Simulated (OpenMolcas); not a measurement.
# Mn⁴⁺ among point charges: CASSCF and CASPT2 levels and susceptibility, part 2 of 2

How does a field of 4 point charges split the states of Mn⁴⁺, and what χT follows?

OpenMolcas 26.06; ANO-RCC-VDZP, DKH2, active space 3 electrons in 5 orbitals (3d), orbitals: per spin and parity. Surroundings: 4 point charges of -1.3 e arranged as a tetrahedron (Td), 1.67 Å from the ion. The steps go on from the part before.

## Step 6: CASPT2: IPEA 0.25, imaginary shift 0.1 (closed shells correlated: 3s 3p)

Contents of a.inp:

```
>>> COPY JOB001 $Project.JobIph
&CASPT2
Multistate=10 1 2 3 4 5 6 7 8 9 10
NoMult
Frozen=5
IPEA=0.25
Imaginary=0.1
MaxIter=60
WThr=0.0 0.3 0.05
PrWF=0.5
NoMix
>>> COPY JOB002 $Project.JobIph
&CASPT2
Multistate=40 1 2 3 4 5 6 7 8 9 10 11 12 13 14 15 16 17 18 19 20 21 22
23 24 25 26 27 28 29 30 31 32 33 34 35 36 37 38 39 40
NoMult
Frozen=5
IPEA=0.25
Imaginary=0.1
MaxIter=60
WThr=0.0 0.3 0.05
PrWF=0.5
NoMix
```

Run with:

```sh
> OMP_NUM_THREADS=1 MOLCAS_MEM=1689 MOLCAS_PROJECT=a pymolcas a.inp > a.log
```

What it wrote:

```text
Orbital specifications:
      -----------------------

      Symmetry species                           1
                                                 a
      Frozen orbitals                            5
      Inactive orbitals                          4
      Active orbitals                            5
      Secondary orbitals                        20
      Deleted orbitals                           0
      Number of basis functions                 34
Type of calculation                        SS-CASPT2
      Fock operator                              state-specific
      IPEA shift                                 0.25
      Real shift                                 0.00
      Imaginary shift                            0.10
      The input orbitals will be transformed to quasi-canonical
Reference energy:       -1160.1508418420
      E2 (Non-variational):      -0.2284619982
      Shift correction:          -0.0000533681
      E2 (Variational):          -0.2285153663
      Total energy:           -1160.3793572083
      Residual norm:              0.0000002144
      Reference weight:           0.96762
      Contributions to the CASPT2 correlation energy
      Active & Virtual Only:         -0.0116984894
      One Inactive Excited:          -0.0999590666
      Two Inactive Excited:          -0.1168044422
Reference energy:       -1160.1508418420
      E2 (Non-variational):      -0.2296524374
      Shift correction:          -0.0000547351
      E2 (Variational):          -0.2297071725
      Total energy:           -1160.3805490145
      Residual norm:              0.0000002684
      Reference weight:           0.96721
      Contributions to the CASPT2 correlation energy
      Active & Virtual Only:         -0.0119269746
      One Inactive Excited:          -0.1004897999
      Two Inactive Excited:          -0.1172356629
::    CASPT2 Root  1     Total energy:  -1160.37935721
::    CASPT2 Root  2     Total energy:  -1160.38054901
::    CASPT2 Root  3     Total energy:  -1160.37934120
::    CASPT2 Root  4     Total energy:  -1160.37515606
::    CASPT2 Root  5     Total energy:  -1160.37540217
::    CASPT2 Root  6     Total energy:  -1160.37280869
::    CASPT2 Root  7     Total energy:  -1160.36400241
::    CASPT2 Root  8     Total energy:  -1160.29838117
::    CASPT2 Root  9     Total energy:  -1160.29867348
::    CASPT2 Root 10     Total energy:  -1160.29864804
Orbital specifications:
      -----------------------

      Symmetry species                           1
                                                 a
      Frozen orbitals                            5
      Inactive orbitals                          4
      Active orbitals                            5
      Secondary orbitals                        20
      Deleted orbitals                           0
      Number of basis functions                 34
Type of calculation                        SS-CASPT2
      Fock operator                              state-specific
      IPEA shift                                 0.25
      Real shift                                 0.00
      Imaginary shift                            0.10
      The input orbitals will be transformed to quasi-canonical
Reference energy:       -1160.0564644383
      E2 (Non-variational):      -0.2374784204
      Shift correction:          -0.0000619311
      E2 (Variational):          -0.2375403515
      Total energy:           -1160.2940047898
      Residual norm:              0.0000001757
      Reference weight:           0.96532
      Contributions to the CASPT2 correlation energy
      Active & Virtual Only:         -0.0136614695
      One Inactive Excited:          -0.1047707175
      Two Inactive Excited:          -0.1190462334
Reference energy:       -1160.0564644383
      E2 (Non-variational):      -0.2374664712
      Shift correction:          -0.0000618595
      E2 (Variational):          -0.2375283307
      Total energy:           -1160.2939927690
      Residual norm:              0.0000001760
      Reference weight:           0.96532
      Contributions to the CASPT2 correlation energy
      Active & Virtual Only:         -0.0136627843
      One Inactive Excited:          -0.1047588296
      Two Inactive Excited:          -0.1190448573
::    CASPT2 Root  1     Total energy:  -1160.29400479
::    CASPT2 Root  2     Total energy:  -1160.29399277
::    CASPT2 Root  3     Total energy:  -1160.29479114
::    CASPT2 Root  4     Total energy:  -1160.29470365
::    CASPT2 Root  5     Total energy:  -1160.29478036
::    CASPT2 Root  6     Total energy:  -1160.29259567
::    CASPT2 Root  7     Total energy:  -1160.29249330
::    CASPT2 Root  8     Total energy:  -1160.29258006
::    CASPT2 Root  9     Total energy:  -1160.29114843
::    CASPT2 Root 10     Total energy:  -1160.26786932
::    CASPT2 Root 11     Total energy:  -1160.26780847
::    CASPT2 Root 12     Total energy:  -1160.26784339
::    CASPT2 Root 13     Total energy:  -1160.25938097
::    CASPT2 Root 14     Total energy:  -1160.25941360
::    CASPT2 Root 15     Total energy:  -1160.25948368
::    CASPT2 Root 16     Total energy:  -1160.25975175
::    CASPT2 Root 17     Total energy:  -1160.25964699
::    CASPT2 Root 18     Total energy:  -1160.25969961
::    CASPT2 Root 19     Total energy:  -1160.25809978
::    CASPT2 Root 20     Total energy:  -1160.25783962
::    CASPT2 Root 21     Total energy:  -1160.25412042
::    CASPT2 Root 22     Total energy:  -1160.25420246
::    CASPT2 Root 23     Total energy:  -1160.25417403
::    CASPT2 Root 24     Total energy:  -1160.26119335
::    CASPT2 Root 25     Total energy:  -1160.26114785
::    CASPT2 Root 26     Total energy:  -1160.25866249
::    CASPT2 Root 27     Total energy:  -1160.25862560
::    CASPT2 Root 28     Total energy:  -1160.25860122
::    CASPT2 Root 29     Total energy:  -1160.18465678
::    CASPT2 Root 30     Total energy:  -1160.18482855
```

Time for this run: 4.2 s (1 thread, shared host).

SS-CASPT2: lowest energy less the reference's lowest, -0.2289 hartree; reference weights 0.960 to 0.968.

States without spin-orbit coupling:

| state | degeneracy | E (cm-1) | free-ion L (%) |
| --- | --- | --- | --- |
| 4T1 | 3 | 0 | F (100) |
| 4T2 | 3 | 1162 | F (100) |
| 4A2 | 1 | 3456 | F (100) |
| 4T1 | 3 | 17817 | P (100) |
| 2T2 | 3 | 18653 | G (99) |
| 2E | 2 | 18820 | G (90) |
| 2T1 | 3 | 19137 | G (96) |
| 2A1 | 1 | 19446 | G (100) |
| 2T1 | 3 | 24561 | P (64) |
| 2E | 2 | 26025 | D (96) |
| 2T2 | 3 | 26348 | H (90) |
| 2T1 | 3 | 26408 | H (98) |
| 2T2 | 3 | 26583 | D (90) |
| 2E | 2 | 26727 | H (92) |
| 2T1 | 3 | 27562 | H (63) |
| 2T1 | 3 | 42797 | F (100) |
| 2T2 | 3 | 42952 | F (100) |
| 2A2 | 1 | 43238 | F (100) |
| 2T2 | 3 | 66611 | D (100) |
| 2E | 2 | 67061 | D (100) |

With spin-orbit coupling:

| E (cm-1) | Degeneracy | Label | 2S+1 | g |
| --- | --- | --- | --- | --- |
| 0 | 4 | Γ8 | 4 |  |
| 170 | 2 | Γ7 | 4 | 1.66 1.66 1.66 |
| 590 | 4 | Γ8 | 4 |  |
| 1000 | 2 | Γ6 | 4 | 2.64 2.64 2.64 |
| 1560 | 2 | Γ7 | 4 | 3.66 3.66 3.66 |
| 1630 | 4 | Γ8 | 4 |  |
| 1870 | 2 | Γ6 | 4 | 0.64 0.64 0.64 |
| 2020 | 4 | Γ8 | 4 |  |
| 4110 | 4 | Γ8 | 4 |  |
| 17970 | 2 | Γ6 | 4 | 2.66 2.66 2.66 |
| 18130 | 4 | Γ8 | 4 |  |
| 18560 | 2 | Γ7 | 4 | 2.64 2.64 2.64 |
| 18560 | 4 | Γ8 | 4 |  |
| 18880 | 2 | Γ7 | 2 | 2.59 2.59 2.59 |
| 19020 | 4 | Γ8 | 2 |  |
| 19430 | 2 | Γ6 | 2 | 1.62 1.62 1.62 |
| 19590 | 4 | Γ8 | 2 |  |
| 19820 | 4 | Γ8 | 2 |  |
| 20030 | 2 | Γ6 | 2 | 3.57 3.57 3.57 |
| 24920 | 2 | Γ6 | 2 | 1.55 1.55 1.55 |
| 25020 | 4 | Γ8 | 2 |  |
| 26520 | 4 | Γ8 | 2 |  |
| 26710 | 4 | Γ8 | 2 |  |
| 26910 | 4 | Γ8 | 2 |  |

Powder χT (cm³ K/mol): 0.13 at 2 K, 0.14 at 5 K, 0.15 at 10 K, 0.17 at 20 K, 0.22 at 50 K, 0.32 at 100 K, 0.43 at 150 K, 0.55 at 200 K, 0.67 at 250 K, 0.78 at 300 K.

A ligand-field fit to the states below 45000 cm-1 gives 10Dq = -1691 cm-1, B = 1167 cm-1 and C = 4666 cm-1 (C/B = 4.00), with a deviation of 555 cm-1.

## Step 7: The methods side by side

A. CASSCF
B. SS-CASPT2, IPEA 0.25, imaginary shift 0.1 (closed shells correlated: 3s 3p)

| method | ground state | first state of that spin (cm-1) | first gap with spin-orbit (cm-1) | χT at 300 K |
| --- | --- | --- | --- | --- |
| A | 4T1 | 4T2 1365 | 157.1 | 0.81 |
| B | 4T1 | 4T2 1162 | 173.5 | 0.78 |

## Step 8: What came out

The summary covers parts 1 to 2.

| quantity | value |
| --- | --- |
| method | SS-CASPT2, IPEA 0.25, imaginary shift 0.1 (closed shells correlated: 3s 3p) |
| spin-free ground state | 4T1, 3-fold in its orbital part |
| first state of the same spin within the active space | 4T2 at 1160 cm⁻¹ |
| lowest level | 4-fold Γ8 |
| next level | 173.5 cm⁻¹ |
| χT at 300 K | 0.78 cm³ K/mol |
| effective moment at 300 K | 2.50 μB |

Cost by method:

| method | time of its own steps | time with the reference |
| --- | --- | --- |
| A. CASSCF | 10 s | 10 s |
| B. SS-CASPT2, IPEA 0.25, imaginary shift 0.1, +3s 3p | 4.2 s | 15 s |

Times are of one thread on a shared host.

In words: The spin-free ground state (4T1) comes to 100 % from free-ion F terms and keeps the highest spin of the shell. χT at 300 K is 0.78, against 1.88 cm³ K/mol for the spin alone, so spin-orbit coupling lowers it. A ligand-field fit to the states below 45000 cm-1 gives 10Dq = -1691 cm-1, B = 1167 cm-1 and C = 4666 cm-1 (C/B = 4.00), with a deviation of 555 cm-1. CASPT2 does not keep the components of a term degenerate, and the means are used. The field of point charges can differ much from that of real complexes. Point charges carry no covalency, so the field is a model and not that of real ligands.

Timing: of two timed runs behind this, the shorter took 4.2 s of wall time and the longer 10 s, on one thread (processor not recorded).
